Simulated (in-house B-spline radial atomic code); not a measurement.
# Po³³⁺: excited configurations

Aim: the energies of several excited configurations of Po³³⁺ above a reference configuration, each from its own self-consistent run.

The numbers are computed with in-house B-spline radial atomic code version 1 (Dirac-Hartree-Fock, average of configuration, Fermi nucleus, basis-set limit), except any that are marked as measured or tabulated.

## (1) The system

* element: polonium (Z = 84)
* charge: +33
* electrons: 51
* configuration: [Kr] 4d10 4f5
* Hamiltonian: Dirac-Coulomb
* nucleus: Fermi, rms radius 5.563 fm

Outer shells as boxes (Hund's rule):

[Kr] 4d10 4f5
```
[Kr] core
4d [↑↓][↑↓][↑↓][↑↓][↑↓]
4f [↑ ][↑ ][↑ ][↑ ][↑ ][  ][  ]
```

The boxes draw the filling by Hund's rule, which heavy ions in jj coupling don't follow; these runs average over all states of the configuration.

The run's settings:

```ini
Z = 84
electrons = 51.0
configuration = [Kr] 4d10 4f5
hamiltonian = dirac
method = hf
spin_polarised = False
nucleus = fermi
rms_radius = 5.5628
mass_number = 209
atomic_mass = 208.982430361
speed_of_light = 137.035999084
```

The reference is known from an earlier run: -21661.817335 hartree in all. Up to eight levels, counted from the top:

| orbital | occupation | energy (eV) | <r> (bohr) |
| --- | --- | --- | --- |
| 3d5/2 | 6 | -3921.76 | 0.1561 |
| 4s1/2 | 2 | -2120.30 | 0.3556 |
| 4p1/2 | 2 | -1982.07 | 0.3539 |
| 4p3/2 | 4 | -1823.80 | 0.3811 |
| 4d3/2 | 4 | -1598.53 | 0.3751 |
| 4d5/2 | 6 | -1567.09 | 0.3834 |
| 4f5/2 | 2.14286 | -1300.15 | 0.3602 |
| 4f7/2 | 2.85714 | -1292.01 | 0.3638 |

## (2) [Kr] 4d9 4f5 6s1

Settings: those of step 1 with these lines changed.

```diff
@@ -2,3 +2,3 @@
 electrons = 51.0
-configuration = [Kr] 4d10 4f5
+configuration = [Kr] 4d9 4f5 6s1
 hamiltonian = dirac
```

From the run's result record (rounded, not every field):

```text
{
  "status": "converged",
  "iterations": 8,
  "energy [hartree]": {"total": -21628.5426048, "kinetic": 25467.5291666, "nuclear": -52568.5545349, "coulomb": 5814.56792309, "exact_exchange": -342.085159599},
  "breit [hartree]": {"gaunt": 29.90424, "retardation": -3.155046, "frequency_dependence": -0.6368016},
  "qed [hartree]": {"self_energy": 23.1254, "uehling": -5.064937, "wichmann_kroll": 0.2408311},
  "total_with_corrections [hartree]": -21584.0946484,
  "orbitals [hartree, bohr; first row names the columns]": [
    ["name", "occ", "eps", "<r>"],
    ["1s1/2", 2.0, -3490.7631, 0.015539],
    ["2s1/2", 2.0, -673.33936, 0.064641],
    ["2p1/2", 2.0, -647.91527, 0.052983],
    ["2p3/2", 4.0, -557.5169, 0.062109],
    ["3s1/2", 2.0, -200.32131, 0.16721],
    ["3p1/2", 2.0, -188.9354, 0.15801],
    ["3p3/2", 4.0, -168.18723, 0.17415],
    ["3d3/2", 4.0, -149.90278, 0.15133],
    ["3d5/2", 6.0, -145.56253, 0.15621],
    ["4s1/2", 2.0, -78.982845, 0.35437],
    ["4p1/2", 2.0, -73.866938, 0.35259],
    ["4p3/2", 4.0, -67.998532, 0.37954],
    ["4d3/2", 3.6, -59.807704, 0.37279],
    ["4d5/2", 5.4, -58.639296, 0.38087],
    ["4f5/2", 2.1429, -48.846474, 0.35707],
    ["4f7/2", 2.8571, -48.542219, 0.36056],
    ["6s1/2", 1.0, -24.691565, 1.0426]
  ],
  "sum_r [bohr^k]": {"-1": 625.8871, "1": 12.57318, "2": 5.210202},
  "energy_minus_base [hartree]": 33.27473,
  "energy_minus_base_with_corrections [hartree]": 33.2630105
}
```

Run time: 0.88 s. Hardware: 1 thread, shared host.

energy_minus_base is the energy less that of the reference run.

## (3) Run with [Kr] 4d10 4f4 8f1

Settings: those of step 2 with these lines changed.

```diff
@@ -2,3 +2,3 @@
 electrons = 51.0
-configuration = [Kr] 4d9 4f5 6s1
+configuration = [Kr] 4d10 4f4 8f1
 hamiltonian = dirac
```

Result record:

```text
{
  "status": "converged",
  "iterations": 8,
  "energy [hartree]": {"total": -21624.3261054, "kinetic": 25461.1726281, "nuclear": -52529.02097, "coulomb": 5787.55074845, "exact_exchange": -344.028511849},
  "breit [hartree]": {"gaunt": 29.93145, "retardation": -3.159183, "frequency_dependence": -0.6372298},
  "qed [hartree]": {"self_energy": 23.11011, "uehling": -5.061362, "wichmann_kroll": 0.2406683},
  "total_with_corrections [hartree]": -21579.8673903,
  "orbitals [hartree, bohr; first row names the columns]": [
    ["name", "occ", "eps", "<r>"],
    ["1s1/2", 2.0, -3491.158, 0.015539],
    ["2s1/2", 2.0, -673.78348, 0.06465],
    ["2p1/2", 2.0, -648.34634, 0.05299],
    ["2p3/2", 4.0, -557.96722, 0.06212],
    ["3s1/2", 2.0, -200.95973, 0.16725],
    ["3p1/2", 2.0, -189.56837, 0.15804],
    ["3p3/2", 4.0, -168.83067, 0.17418],
    ["3d3/2", 4.0, -150.52681, 0.15117],
    ["3d5/2", 6.0, -146.19227, 0.15603],
    ["4s1/2", 2.0, -79.612456, 0.3542],
    ["4p1/2", 2.0, -74.527245, 0.3523],
    ["4p3/2", 4.0, -68.642519, 0.37912],
    ["4d3/2", 4.0, -60.358775, 0.37259],
    ["4d5/2", 6.0, -59.185316, 0.38068],
    ["4f5/2", 1.7143, -49.501437, 0.35628],
    ["4f7/2", 2.2857, -49.194908, 0.35976],
    ["8f5/2", 0.42857, -10.030727, 2.3681],
    ["8f7/2", 0.57143, -10.008463, 2.3739]
  ],
  "sum_r [bohr^k]": {"-1": 625.4164, "1": 13.91137, "2": 10.34363},
  "energy_minus_base [hartree]": 37.4912294,
  "energy_minus_base_with_corrections [hartree]": 37.4902686
}
```

It took 0.77 s on 1 thread, shared host.

## (4) Configuration [Kr] 4d9 4f5 7p1

Settings: those of step 3 with these lines changed.

```diff
@@ -2,3 +2,3 @@
 electrons = 51.0
-configuration = [Kr] 4d10 4f4 8f1
+configuration = [Kr] 4d9 4f5 7p1
 hamiltonian = dirac
```

Result record:

```text
{
  "status": "converged",
  "iterations": 8,
  "energy [hartree]": {"total": -21619.7379706, "kinetic": 25456.1147217, "nuclear": -52531.2339434, "coulomb": 5797.32741559, "exact_exchange": -341.946164486},
  "breit [hartree]": {"gaunt": 29.89929, "retardation": -3.154874, "frequency_dependence": -0.6375351},
  "qed [hartree]": {"self_energy": 23.11093, "uehling": -5.061644, "wichmann_kroll": 0.2406828},
  "total_with_corrections [hartree]": -21575.3068722,
  "orbitals [hartree, bohr; first row names the columns]": [
    ["name", "occ", "eps", "<r>"],
    ["1s1/2", 2.0, -3491.1452, 0.015539],
    ["2s1/2", 2.0, -673.69906, 0.064642],
    ["2p1/2", 2.0, -648.28569, 0.052982],
    ["2p3/2", 4.0, -557.88499, 0.062108],
    ["3s1/2", 2.0, -200.66312, 0.16722],
    ["3p1/2", 2.0, -189.28797, 0.158],
    ["3p3/2", 4.0, -168.53756, 0.17414],
    ["3d3/2", 4.0, -150.25644, 0.15132],
    ["3d5/2", 6.0, -145.91551, 0.1562],
    ["4s1/2", 2.0, -79.295509, 0.35437],
    ["4p1/2", 2.0, -74.191928, 0.35248],
    ["4p3/2", 4.0, -68.319455, 0.37939],
    ["4d3/2", 3.6, -60.13029, 0.37262],
    ["4d5/2", 5.4, -58.96066, 0.38069],
    ["4f5/2", 2.1429, -49.172265, 0.35684],
    ["4f7/2", 2.8571, -48.867495, 0.36032],
    ["7p1/2", 0.33333, -16.2673, 1.5484],
    ["7p3/2", 0.66667, -15.69492, 1.6056]
  ],
  "sum_r [bohr^k]": {"-1": 625.4428, "1": 13.11336, "2": 6.804957},
  "energy_minus_base [hartree]": 42.0793641,
  "energy_minus_base_with_corrections [hartree]": 42.0507868
}
```

Run time: 0.81 s. Hardware: 1 thread, shared host.

## (5) Configuration [Kr] 4d10 4f4 6s1

Settings: those of step 4 with these lines changed.

```diff
@@ -2,3 +2,3 @@
 electrons = 51.0
-configuration = [Kr] 4d9 4f5 7p1
+configuration = [Kr] 4d10 4f4 6s1
 hamiltonian = dirac
```

Result record:

```text
{
  "status": "converged",
  "iterations": 8,
  "energy [hartree]": {"total": -21639.0052518, "kinetic": 25479.310222, "nuclear": -52590.1329925, "coulomb": 5816.04875773, "exact_exchange": -344.231239085},
  "breit [hartree]": {"gaunt": 29.94745, "retardation": -3.161047, "frequency_dependence": -0.6369448},
  "qed [hartree]": {"self_energy": 23.12567, "uehling": -5.064712, "wichmann_kroll": 0.2408205},
  "total_with_corrections [hartree]": -21594.5197148,
  "orbitals [hartree, bohr; first row names the columns]": [
    ["name", "occ", "eps", "<r>"],
    ["1s1/2", 2.0, -3490.5009, 0.015539],
    ["2s1/2", 2.0, -673.17872, 0.064651],
    ["2p1/2", 2.0, -647.72625, 0.052991],
    ["2p3/2", 4.0, -557.35384, 0.062122],
    ["3s1/2", 2.0, -200.39581, 0.16725],
    ["3p1/2", 2.0, -188.99324, 0.15805],
    ["3p3/2", 4.0, -168.25919, 0.17419],
    ["3d3/2", 4.0, -149.9477, 0.15118],
    ["3d5/2", 6.0, -145.6145, 0.15605],
    ["4s1/2", 2.0, -79.088677, 0.35422],
    ["4p1/2", 2.0, -73.991707, 0.35242],
    ["4p3/2", 4.0, -68.112084, 0.37929],
    ["4d3/2", 4.0, -59.824099, 0.3728],
    ["4d5/2", 6.0, -58.652261, 0.38091],
    ["4f5/2", 1.7143, -48.962359, 0.35662],
    ["4f7/2", 2.2857, -48.656481, 0.36011],
    ["6s1/2", 1.0, -24.698536, 1.0424]
  ],
  "sum_r [bohr^k]": {"-1": 626.144, "1": 12.58719, "2": 5.221444},
  "energy_minus_base [hartree]": 22.8120829,
  "energy_minus_base_with_corrections [hartree]": 22.8379441
}
```

Wall time 0.79 s (1 thread, shared host).

## (6) [Kr] 4d10 4f4 7d1

Settings: those of step 5 with these lines changed.

```diff
@@ -2,3 +2,3 @@
 electrons = 51.0
-configuration = [Kr] 4d10 4f4 6s1
+configuration = [Kr] 4d10 4f4 7d1
 hamiltonian = dirac
```

Result record:

```text
{
  "status": "converged",
  "iterations": 8,
  "energy [hartree]": {"total": -21628.8907081, "kinetic": 25465.8657426, "nuclear": -52548.1241691, "coulomb": 5797.44335728, "exact_exchange": -344.075638842},
  "breit [hartree]": {"gaunt": 29.93619, "retardation": -3.159989, "frequency_dependence": -0.6372287},
  "qed [hartree]": {"self_energy": 23.11004, "uehling": -5.061323, "wichmann_kroll": 0.2406665},
  "total_with_corrections [hartree]": -21584.4280778,
  "orbitals [hartree, bohr; first row names the columns]": [
    ["name", "occ", "eps", "<r>"],
    ["1s1/2", 2.0, -3490.9295, 0.015539],
    ["2s1/2", 2.0, -673.56439, 0.064651],
    ["2p1/2", 2.0, -648.12453, 0.052991],
    ["2p3/2", 4.0, -557.74783, 0.062121],
    ["3s1/2", 2.0, -200.76241, 0.16725],
    ["3p1/2", 2.0, -189.36947, 0.15805],
    ["3p3/2", 4.0, -168.63372, 0.17419],
    ["3d3/2", 4.0, -150.3268, 0.15117],
    ["3d5/2", 6.0, -145.99304, 0.15604],
    ["4s1/2", 2.0, -79.427053, 0.35423],
    ["4p1/2", 2.0, -74.341875, 0.35233],
    ["4p3/2", 4.0, -68.458246, 0.37917],
    ["4d3/2", 4.0, -60.175157, 0.37263],
    ["4d5/2", 6.0, -59.002103, 0.38072],
    ["4f5/2", 1.7143, -49.316013, 0.35639],
    ["4f7/2", 2.2857, -49.009657, 0.35987],
    ["7d3/2", 0.4, -14.656298, 1.6628],
    ["7d5/2", 0.6, -14.533829, 1.6774]
  ],
  "sum_r [bohr^k]": {"-1": 625.6439, "1": 13.2128, "2": 7.139946},
  "energy_minus_base [hartree]": 32.9266266,
  "energy_minus_base_with_corrections [hartree]": 32.9295811
}
```

It took 0.85 s on 1 thread, shared host.

## (7) The excitation energies

| net move | configuration | energy above the reference (eV) | with Breit, QED, recoil (eV) | largest <r> (bohr) |
| --- | --- | --- | --- | --- |
| 4f → 6s | [Kr] 4d10 4f4 6s1 | 620.75 | 621.45 | 1.04 |
| 4f → 7d | [Kr] 4d10 4f4 7d1 | 895.98 | 896.06 | 1.68 |
| 4d → 6s | [Kr] 4d9 4f5 6s1 | 905.45 | 905.13 | 1.04 |
| 4f → 8f | [Kr] 4d10 4f4 8f1 | 1020.19 | 1020.16 | 2.37 |
| 4d → 7p | [Kr] 4d9 4f5 7p1 | 1145.04 | 1144.26 | 1.61 |

Quantum defects of the promoted electron, δ = n − ζ/√(−2ε) with ζ = 34 and ε its orbital energy in hartree:

| promotion | δ |
| --- | --- |
| 4f → 6s | 1.162 |
| 4f → 7d | 0.704 |
| 4d → 6s | 1.162 |
| 4f → 8f | 0.404 |
| 4d → 7p | 0.968 |

The energies run from 620.75 eV (4f → 6s) to 1145.04 eV (4d → 7p). Of those tabulated, the defect is largest for 6s (1.16) and least for 8f (0.40). Two partly filled shells share a symmetry and can mix in the average, which may lower the energy, for: 4f → 8f. These are averages over configurations, without correlation, not spectroscopic levels.
